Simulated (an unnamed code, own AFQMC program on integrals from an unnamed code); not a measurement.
**CH₄Ge (singlet): quantum Monte Carlo beside coupled cluster at distance Ge1–C2 = 4.448 Å, 6-31G**

Aim: compute CH₄Ge (singlet) with auxiliary-field quantum Monte Carlo on the same integrals as coupled cluster, and set the energies side by side.

Computed with the unnamed code, Gaussian basis, and an in-house AFQMC program on its integrals; all values are calculated. Level: 6-31G, frozen cores.

To be run: PBE (unrestricted); r2SCAN (unrestricted); PBE0 (unrestricted); B3LYP (unrestricted); wB97M-V (unrestricted); B2PLYP (unrestricted); CCSD(T) on RHF; CCSDT(Q) on RHF; Phaseless AFQMC, CISD trial on RHF; UHF; CCSD(T) on UHF; CCSDT(Q) on UHF; Phaseless AFQMC, CISD trial on UHF.

2 further runs of the same task are left out: 2 that didn't finish.

### 1 The geometry

The geometry derives from a PBE0/def2-TZVP stationary point (not a proven minimum). One bond is set to the value named and the two fragments are kept rigid. No spin-orbit coupling is included. The filled d shell of Ge may be among the frozen orbitals whatever the setting's name suggests; the logs give the count.

6 atoms, charge 0, spin multiplicity 1.

Atoms are counted from 1 here; the program's logs count them from 0.

Bond lengths: Ge1–H3 1.601 Å, C2–H4 1.090 Å, C2–H5 1.096 Å, C2–H6 1.096 Å. Angles: H4–C2–H5 109.4°, H4–C2–H6 109.4°, H5–C2–H6 106.2°.

### 2 PBE (unrestricted)

in.yaml

```yaml
crystal:
  periodic: [false, false, false]
  atoms:
    - {symbol: Ge, position_ang: [0.000000, -0.039700, 0.765369]}
    - {symbol: C, position_ang: [0.000000, 0.079512, -3.681033]}
    - {symbol: H, position_ang: [0.000000, 1.555393, 0.897373]}
    - {symbol: H, position_ang: [0.000000, -0.913962, -4.129094]}
    - {symbol: H, position_ang: [0.876161, 0.636108, -4.031629]}
    - {symbol: H, position_ang: [-0.876161, 0.636108, -4.031629]}
basis:
  gaussian: {orbitals: 6-31G}
magnetization: {spin_polarized: true, initial_magnetization: 0}
hamiltonian: {xc: {name: PBE}}
output: {orbitals: {seedname: orbitals}}
```

Launch:

```sh
$ dft run in.yaml --threads 1 --pin off --events-out ev --progress --plain --max-ram 1382MiB
```

The program printed:

```text
Functional definition: PBE
  name "PBE"
  cite "Perdew, Burke & Ernzerhof, Phys. Rev. Lett. 77, 3865 (1996) doi:10.1103/PhysRevLett.77.3865"
  parent pbe
  parameter kappa = 0.804
  parameter beta = 0.06672455060314922
  exchange = pbe_x(kappa = kappa, mu = beta*pi^2/3)
  correlation = pbe_c(beta = beta)
505 factors; integrals over basis functions are off by at most 5.9e-4 eV
mean field evaluation 1: about -57580.7665 eV, gradient 4.3e1 eV
mean field evaluation 2: about -57355.9050 eV, gradient 8.0e1 eV
mean field evaluation 4: about -57588.2487 eV, gradient 1.9e1 eV
mean field evaluation 8: about -57594.9463 eV, gradient 4.4e0 eV
mean field evaluation 16: about -57595.1300 eV, gradient 1.9e-3 eV
mean field evaluation 32: about -57595.6312 eV, gradient 2.0e-1 eV
mean field evaluation 64: about -57595.6313 eV, gradient 1.7e-2 eV
mean field evaluation 96: about -57595.1300 eV, gradient 1.2e-3 eV
mean field evaluation 128: about -57595.6064 eV, gradient 3.9e-1 eV
mean field evaluation 160: about -57595.5904 eV, gradient 2.2e0 eV
mean field evaluation 192: about -57593.8728 eV, gradient 3.5e0 eV
mean field -57595.63144629 eV, -2116.6004159299 hartree, gradient 7.8e-6 eV, S^2 0.910230; 15 other end points of the search recorded, 0 dependent functions left out
reference -57595.63148124 eV, -2116.6004172142 hartree; 21, 21 occupied and 25, 25 virtual orbitals, 505 factors
Total energy: -57595.63148124 eV, -2116.6004172142 hartree
```

Wall time 17 s (1 thread of Intel Xeon Platinum 8259CL at 2.50GHz (Skylake/Cascade Lake), shared host).

From the report: ⟨S²⟩ of the determinant 0.910 (pure singlet: 0.00). The determinant is far from a pure spin state, so its energy mixes those of several spin states (harmless only where they are near-degenerate, as at dissociation).

### 3 r2SCAN (unrestricted)

in.yaml, as its differences from that of step 2:

```diff
@@ -12,3 +12,2 @@
 magnetization: {spin_polarized: true, initial_magnetization: 0}
-hamiltonian: {xc: {name: PBE}}
-output: {orbitals: {seedname: orbitals}}
+hamiltonian: {xc: {name: r2SCAN}}
```

The command is unchanged.

The program printed (excerpt; [...] marks lines left out):

```text
Functional definition: r2SCAN
  name "r2SCAN"
  cite "Furness, Kaplan, Ning, Perdew & Sun, J. Phys. Chem. Lett. 11, 8208 (2020) doi:10.1021/acs.jpclett.0c02405"
  cite "Furness, Kaplan, Ning, Perdew & Sun, J. Phys. Chem. Lett. 11, 9248 (2020) doi:10.1021/acs.jpclett.0c03077"
  parent r2scan
[...]
505 factors; integrals over basis functions are off by at most 5.9e-4 eV
[...]
mean field -57604.67170192 eV, -2116.9326391968 hartree, gradient 7.9e-6 eV, S^2 0.972047; 14 other end points of the search recorded, 0 dependent functions left out
reference -57604.67171520 eV, -2116.9326396846 hartree; 21, 21 occupied and 25, 25 virtual orbitals, 505 factors
Total energy: -57604.67171520 eV, -2116.9326396846 hartree
```

Run time: 29 s. Hardware: 1 thread of Intel Xeon Platinum 8259CL at 2.50GHz (Skylake/Cascade Lake), shared host.

From the report: ⟨S²⟩ of the determinant 0.972 (pure singlet: 0.00). The determinant is far from a pure spin state, so its energy mixes those of several spin states (harmless only where they are near-degenerate, as at dissociation).

### 4 PBE0 (unrestricted)

in.yaml, as its differences from that of step 3:

```diff
@@ -12,2 +12,3 @@
 magnetization: {spin_polarized: true, initial_magnetization: 0}
-hamiltonian: {xc: {name: r2SCAN}}
+hamiltonian: {xc: {name: PBE0}}
+output: {orbitals: {seedname: orbitals}}
```

Launched as before.

The program printed (excerpt; [...] marks lines left out):

```text
Functional definition: PBE0
  name "PBE0"
  cite "Adamo & Barone, J. Chem. Phys. 110, 6158 (1999) doi:10.1063/1.478522"
  cite "Perdew, Burke & Ernzerhof, Phys. Rev. Lett. 77, 3865 (1996) doi:10.1103/PhysRevLett.77.3865"
  parent pbe
[...]
505 factors; integrals over basis functions are off by at most 5.9e-4 eV
[...]
mean field -57597.52810641 eV, -2116.6701169037 hartree, gradient 2.1e-6 eV, S^2 1.000386; 11 other end points of the search recorded, 0 dependent functions left out
reference -57597.52813212 eV, -2116.6701178487 hartree; 21, 21 occupied and 25, 25 virtual orbitals, 505 factors
Total energy: -57597.52813212 eV, -2116.6701178487 hartree
```

Run time: 20 s. Hardware: 1 thread of Intel Xeon Platinum 8259CL at 2.50GHz (Skylake/Cascade Lake), shared host.

From the report: ⟨S²⟩ of the determinant 1.000 (pure singlet: 0.00). The determinant is far from a pure spin state, so its energy mixes those of several spin states (harmless only where they are near-degenerate, as at dissociation).

### 5 B3LYP (unrestricted)

in.yaml, as its differences from that of step 4:

```diff
@@ -12,3 +12,2 @@
 magnetization: {spin_polarized: true, initial_magnetization: 0}
-hamiltonian: {xc: {name: PBE0}}
-output: {orbitals: {seedname: orbitals}}
+hamiltonian: {xc: {name: B3LYP}}
```

Same command.

The program printed (excerpt; [...] marks lines left out):

```text
Functional definition: B3LYP
  name "B3LYP"
  cite "Stephens, Devlin, Chabalowski & Frisch, J. Phys. Chem. 98, 11623 (1994) doi:10.1021/j100096a001"
  cite "Becke, Phys. Rev. A 38, 3098 (1988) doi:10.1103/PhysRevA.38.3098"
  cite "Lee, Yang & Parr, Phys. Rev. B 37, 785 (1988) doi:10.1103/PhysRevB.37.785"
  cite "Vosko, Wilk & Nusair, Can. J. Phys. 58, 1200 (1980) doi:10.1139/p80-159"
[...]
505 factors; integrals over basis functions are off by at most 5.9e-4 eV
[...]
mean field -57607.64845593 eV, -2117.0420328887 hartree, gradient 2.0e-6 eV, S^2 0.954471; 12 other end points of the search recorded, 0 dependent functions left out
reference -57607.64868012 eV, -2117.0420411275 hartree; 21, 21 occupied and 25, 25 virtual orbitals, 505 factors
Total energy: -57607.64868012 eV, -2117.0420411275 hartree
```

Run time: 18 s. Hardware: 1 thread of Intel Xeon Platinum 8259CL at 2.50GHz (Skylake/Cascade Lake), shared host.

From the report: ⟨S²⟩ of the determinant 0.954 (pure singlet: 0.00). The determinant is far from a pure spin state, so its energy mixes those of several spin states (harmless only where they are near-degenerate, as at dissociation).

### 6 wB97M-V (unrestricted)

in.yaml, as its differences from that of step 5:

```diff
@@ -12,2 +12,3 @@
 magnetization: {spin_polarized: true, initial_magnetization: 0}
-hamiltonian: {xc: {name: B3LYP}}
+hamiltonian: {xc: {name: wB97M-V}}
+output: {orbitals: {seedname: orbitals}}
```

The command is unchanged.

The program printed (excerpt; [...] marks lines left out):

```text
Functional definition: wB97M-V
  name "wB97M-V"
  cite "Mardirossian & Head-Gordon, J. Chem. Phys. 144, 214110 (2016) doi:10.1063/1.4952647"
  cite "Becke, J. Chem. Phys. 107, 8554 (1997) doi:10.1063/1.475007"
  cite "Vydrov & Van Voorhis, J. Chem. Phys. 133, 244103 (2010) doi:10.1063/1.3521275"
  # Of w^i u^j: cxij and so on, Table III.
[...]
  gx(w, u) = 1 - cx + cx01*u + cx10*w
  gss(w, u) = css00 + css04*u^4 + css10*w + css20*w^2 + css43*w^4*u^3
  gos(w, u) = cos00 + cos10*w + (cos20 + cos21*u)*w^2 + (cos60 + cos61*u)*w^6
[...]
      + integral(e_c_pw_mod_opposite_spin*gos(b97_w_opposite, b97_u_opposite)) + vv10(b, c)
505 factors; integrals over basis functions are off by at most 5.9e-4 eV
155 factors; integrals over basis functions are off by at most 3.7e-5 eV
[...]
mean field -57601.97410669 eV, -2116.8335044005 hartree, gradient 5.8e-6 eV, S^2 1.003168; 6 other end points of the search recorded, 0 dependent functions left out
reference -57601.97414650 eV, -2116.8335058634 hartree; 21, 21 occupied and 25, 25 virtual orbitals, 505 factors
Total energy: -57601.97414650 eV, -2116.8335058634 hartree
```

Run time: 66 s. Hardware: 1 thread of Intel Xeon Platinum 8259CL at 2.50GHz (Skylake/Cascade Lake), shared host; peak memory 0.27 GiB.

From the report: ⟨S²⟩ of the determinant 1.003 (pure singlet: 0.00). The determinant is far from a pure spin state, so its energy mixes those of several spin states (harmless only where they are near-degenerate, as at dissociation).

### 7 B2PLYP (unrestricted)

in.yaml, as its differences from that of step 6:

```diff
@@ -12,3 +12,3 @@
 magnetization: {spin_polarized: true, initial_magnetization: 0}
-hamiltonian: {xc: {name: wB97M-V}}
-output: {orbitals: {seedname: orbitals}}
+hamiltonian: {xc: {name: B2PLYP}}
+correlation: {electrons: outside_noble_gas}
```

Same command.

The program printed (excerpt; [...] marks lines left out):

```text
Functional definition: B2PLYP
  name "B2PLYP"
  cite "Grimme, J. Chem. Phys. 124, 034108 (2006) doi:10.1063/1.2148954"
  cite "Becke, Phys. Rev. A 38, 3098 (1988) doi:10.1103/PhysRevA.38.3098"
  cite "Lee, Yang & Parr, Phys. Rev. B 37, 785 (1988) doi:10.1103/PhysRevB.37.785"
[...]
505 factors; integrals over basis functions are off by at most 5.9e-4 eV
[...]
mean field -57591.75886331 eV, -2116.4581011303 hartree, gradient 4.3e-9 eV, S^2 1.004888; 8 other end points of the search recorded, 0 dependent functions left out
15 core orbitals not correlated: weight in the atoms' cores, before any rotation towards them, 0.998 or more for the frozen orbitals, at most 0.001 for the correlated occupied ones
reference -57591.75900051 eV, -2116.4581061724 hartree; 6, 6 occupied and 25, 25 virtual orbitals, 505 factors
second order -3.69074324 eV of doubles, -0.00000000 eV of singles
Total energy: -57592.75550119 eV, -2116.4947268968 hartree
```

Wall time 15 s (1 thread of Intel Xeon Platinum 8259CL at 2.50GHz (Skylake/Cascade Lake), shared host).

From the report: ⟨S²⟩ of the determinant 1.005 (pure singlet: 0.00). The determinant is far from a pure spin state, so its energy mixes those of several spin states (harmless only where they are near-degenerate, as at dissociation).

### 8 CCSD(T) on RHF

in.yaml, as its differences from that of step 7:

```diff
@@ -11,4 +11,3 @@
   gaussian: {orbitals: 6-31G}
-magnetization: {spin_polarized: true, initial_magnetization: 0}
-hamiltonian: {xc: {name: B2PLYP}}
-correlation: {electrons: outside_noble_gas}
+magnetization: {spin_polarized: false}
+correlation: {method: ccsd_t, electrons: outside_noble_gas, hamiltonian_folder: ham}
```

Same command.

The program printed (excerpt; [...] marks lines left out):

```text
Functional definition: HF
  name "HF"
  cite "Fock, Z. Phys. 61, 126 (1930) doi:10.1007/BF01340294"
  parent pbe
[...]
505 factors; integrals over basis functions are off by at most 5.9e-4 eV
[...]
mean field -57551.12066667 eV, -2114.9646749496 hartree, gradient 2.1e-6 eV, S^2 0.000000; 6 other end points of the search recorded, 0 dependent functions left out; unrestricted orbitals would lower it
[...]
determinant -57551.12066667 eV, -2114.9646749496 hartree, with singles and doubles -57557.40471357 eV, -2115.1956094136 hartree
determinant -57549.29821294 eV, -2114.8977010103 hartree, with singles and doubles -57556.39096959 eV, -2115.1583550096 hartree
unrestricted determinant -57554.37877336 eV, -2115.0844081618 hartree, S^2 1.0118
15 core orbitals not correlated: weight in the atoms' cores, before any rotation towards them, 0.999 or more for the frozen orbitals, at most 0.000 for the correlated occupied ones
reference -57551.12066667 eV, -2114.9646749496 hartree; 6, 6 occupied and 25, 25 virtual orbitals, 505 factors
second order -5.28337493 eV of doubles, -0.00000000 eV of singles
cycle   1  -4.95580542 eV  change    -1.2e0 eV  update   1.4e-1
[...]
cycle  17  -6.80372946 eV  change    1.6e-6 eV  update   1.2e-6
perturbative correction -0.47302987 eV, -0.0173835271 hartree
WARN: these amplitudes may be one of several solutions (largest doubles amplitude 0.72, level shift 6.09 eV)
Total energy: -57558.39742600 eV, -2115.2320909225 hartree
```

Wall time 7 s (1 thread of Intel Xeon Platinum 8259CL at 2.50GHz (Skylake/Cascade Lake), shared host).

From the report: correlation -7.2768 eV; T1 0.045; largest double amplitude 0.72. The report flags that the cluster equations may have other roots.

This run also writes the integrals to the folder ham.

### 9 CCSDT(Q) on RHF

in.yaml, as its differences from that of step 8:

```diff
@@ -12,2 +12,2 @@
 magnetization: {spin_polarized: false}
-correlation: {method: ccsd_t, electrons: outside_noble_gas, hamiltonian_folder: ham}
+correlation: {method: ccsdt_q, electrons: outside_noble_gas}
```

Launched as before.

The program printed (excerpt; [...] marks lines left out):

```text
Functional definition: HF
  name "HF"
  cite "Fock, Z. Phys. 61, 126 (1930) doi:10.1007/BF01340294"
  parent pbe
[...]
820 factors; integrals over basis functions are off by at most 6.8e-8 eV
[...]
mean field -57551.12061291 eV, -2114.9646729738 hartree, gradient 2.2e-6 eV, S^2 0.000000; 6 other end points of the search recorded, 0 dependent functions left out; unrestricted orbitals would lower it
[...]
determinant -57551.12061291 eV, -2114.9646729738 hartree, with singles and doubles -57557.40480324 eV, -2115.1956127089 hartree
determinant -57549.29833579 eV, -2114.8977055249 hartree, with singles and doubles -57556.39116102 eV, -2115.1583620443 hartree
unrestricted determinant -57554.37889914 eV, -2115.0844127842 hartree, S^2 1.0118
15 core orbitals not correlated: weight in the atoms' cores, before any rotation towards them, 0.999 or more for the frozen orbitals, at most 0.000 for the correlated occupied ones
reference -57551.12061291 eV, -2114.9646729738 hartree; 6, 6 occupied and 25, 25 virtual orbitals, 820 factors
second order -5.28370028 eV of doubles, -0.00000000 eV of singles
cycle   1  -4.95592502 eV  change    -1.2e0 eV  update   1.4e-1
[...]
cycle  25  -7.14652122 eV  change    3.4e-9 eV  update   1.0e-7
perturbative correction -0.01889377 eV, -0.0006943334 hartree
WARN: these amplitudes may be one of several solutions (largest doubles amplitude 0.79, level shift 6.09 eV)
Total energy: -57558.28602791 eV, -2115.2279971181 hartree
```

Run time: 16 s. Hardware: 1 thread of Intel Xeon Platinum 8259CL at 2.50GHz (Skylake/Cascade Lake), shared host.

From the report: correlation -7.1654 eV; T1 0.049; largest double amplitude 0.79. The report flags that the cluster equations may have other roots.

### 10 Phaseless AFQMC, CISD trial on RHF

It reads the integrals that the CCSD(T) run on this determinant wrote.

Launch:

```sh
$ afqmc ham --method phaseless --trial cisd --walkers 60 --populations 1 --least-time 40 --time-step 0.005 --steps-per-block 50 --equilibration-blocks 40 --max-blocks 300 --target-error 0.00084 --factor-cut 1e-05 --seed 8723 --release-times 0.24,0.51,0.99,1.62,2.4 --release-step 0.03 --release-every 4 --taylor-order 6
```

The program printed:

```text
orbitals 31  electrons 6 6  factors 214 of 505
reference energy -2114.96467495 Eh
CCSD correlation -0.25003273 Eh in 14 cycles, weight of the determinant in the CISD state 0.5991
energy of the start -2115.214708 Eh
 block  time / (1/Eh)  mean weight  energy / Eh
     1     0.250  1.0004  -2115.209267
     2     0.500  1.0013  -2115.207445
     3     0.750  0.9995  -2115.210580
     4     1.000  0.9993  -2115.208441
     5     1.250  1.0005  -2115.212532
     6     1.500  0.9988  -2115.213908
     7     1.750  1.0005  -2115.214047
     8     2.000  1.0001  -2115.212300
     9     2.250  1.0003  -2115.216876
    10     2.500  0.9984  -2115.213088
    17     4.250  1.0004  -2115.223621
    25     6.250  0.9997  -2115.219211
    33     8.250  1.0010  -2115.216384
    41    10.250  0.9995  -2115.222158
    49    12.250  1.0007  -2115.226315
    57    14.250  0.9997  -2115.214395
    65    16.250  0.9995  -2115.205751
    73    18.250  0.9993  -2115.230246
    81    20.250  1.0029  -2115.245820
    89    22.250  1.0015  -2115.248692
    97    24.250  0.9999  -2115.222604
   105    26.250  0.9990  -2115.212483
   113    28.250  0.9995  -2115.234946
   121    30.250  1.0001  -2115.224303
   129    32.250  0.9999  -2115.223798
   137    34.250  0.9981  -2115.207811
   145    36.250  0.9986  -2115.228133
   153    38.250  0.9977  -2115.217392
   161    40.250  0.9988  -2115.211798
   169    42.250  1.0003  -2115.209926
   177    44.250  1.0009  -2115.219926
   185    46.250  1.0006  -2115.232306
   193    48.250  0.9995  -2115.220355
   201    50.250  1.0018  -2115.214793
   209    52.250  1.0004  -2115.217758
   217    54.250  1.0010  -2115.208729
   225    56.250  1.0007  -2115.205923
   233    58.250  1.0002  -2115.211746
   241    60.250  0.9987  -2115.211761
   249    62.250  1.0000  -2115.237585
   257    64.250  1.0014  -2115.221174
   265    66.250  0.9995  -2115.257023
   273    68.250  0.9988  -2115.217993
   281    70.250  0.9995  -2115.213419
   289    72.250  0.9984  -2115.226399
   297    74.250  1.0000  -2115.217207
   305    76.250  1.0008  -2115.241176
   313    78.250  1.0001  -2115.212879
   321    80.250  1.0000  -2115.220122
   329    82.250  1.0009  -2115.243156
   337    84.250  1.0011  -2115.216262
blocks merged  error / Eh  count
     1  0.000640  300
     2  0.000780  150
     4  0.000923  75
     8  0.001146  37
    16  0.001205  18
    32  0.001256  9
released: time / (1/Eh)  energy / Eh  error  mean overlap
  0.24  -2115.225422  0.001641  0.9886
  0.51  -2115.224964  0.001317  0.9871
  0.99  -2115.226026  0.001262  0.9746
  1.62  -2115.225828  0.001428  0.9673
  2.40  -2115.226529  0.001845  0.9657
energy -2115.224129 +/- 0.001205 Eh
```

Energy -57558.1808 ± 0.0328 eV. Caveats: constraint bias not in the error; other roots.

### 11 UHF

in.yaml, as its differences from that of step 9:

```diff
@@ -11,3 +11,4 @@
   gaussian: {orbitals: 6-31G}
-magnetization: {spin_polarized: false}
-correlation: {method: ccsdt_q, electrons: outside_noble_gas}
+magnetization: {spin_polarized: true, initial_magnetization: 0}
+hamiltonian: {xc: hf}
+output: {orbitals: {seedname: orbitals}}
```

Launch:

```sh
$ dft run in.yaml --threads 1 --pin off --events-out ev --progress --plain --max-ram 1382MiB
```

The program printed (excerpt; [...] marks lines left out):

```text
Functional definition: HF
  name "HF"
  cite "Fock, Z. Phys. 61, 126 (1930) doi:10.1007/BF01340294"
  parent pbe
[...]
505 factors; integrals over basis functions are off by at most 5.9e-4 eV
[...]
mean field -57554.37877336 eV, -2115.0844081619 hartree, gradient 7.4e-6 eV, S^2 1.011829; 4 other end points of the search recorded, 0 dependent functions left out
reference -57554.37877336 eV, -2115.0844081619 hartree; 21, 21 occupied and 25, 25 virtual orbitals, 505 factors
Total energy: -57554.37877336 eV, -2115.0844081619 hartree
```

Wall time 2.9 s (1 thread of Intel Xeon Platinum 8259CL at 2.50GHz (Skylake/Cascade Lake), shared host).

From the report: ⟨S²⟩ of the determinant 1.012 (pure singlet: 0.00). The determinant is far from a pure spin state, so its energy mixes those of several spin states (harmless only where they are near-degenerate, as at dissociation).

(Continued in part 2 of 2.)
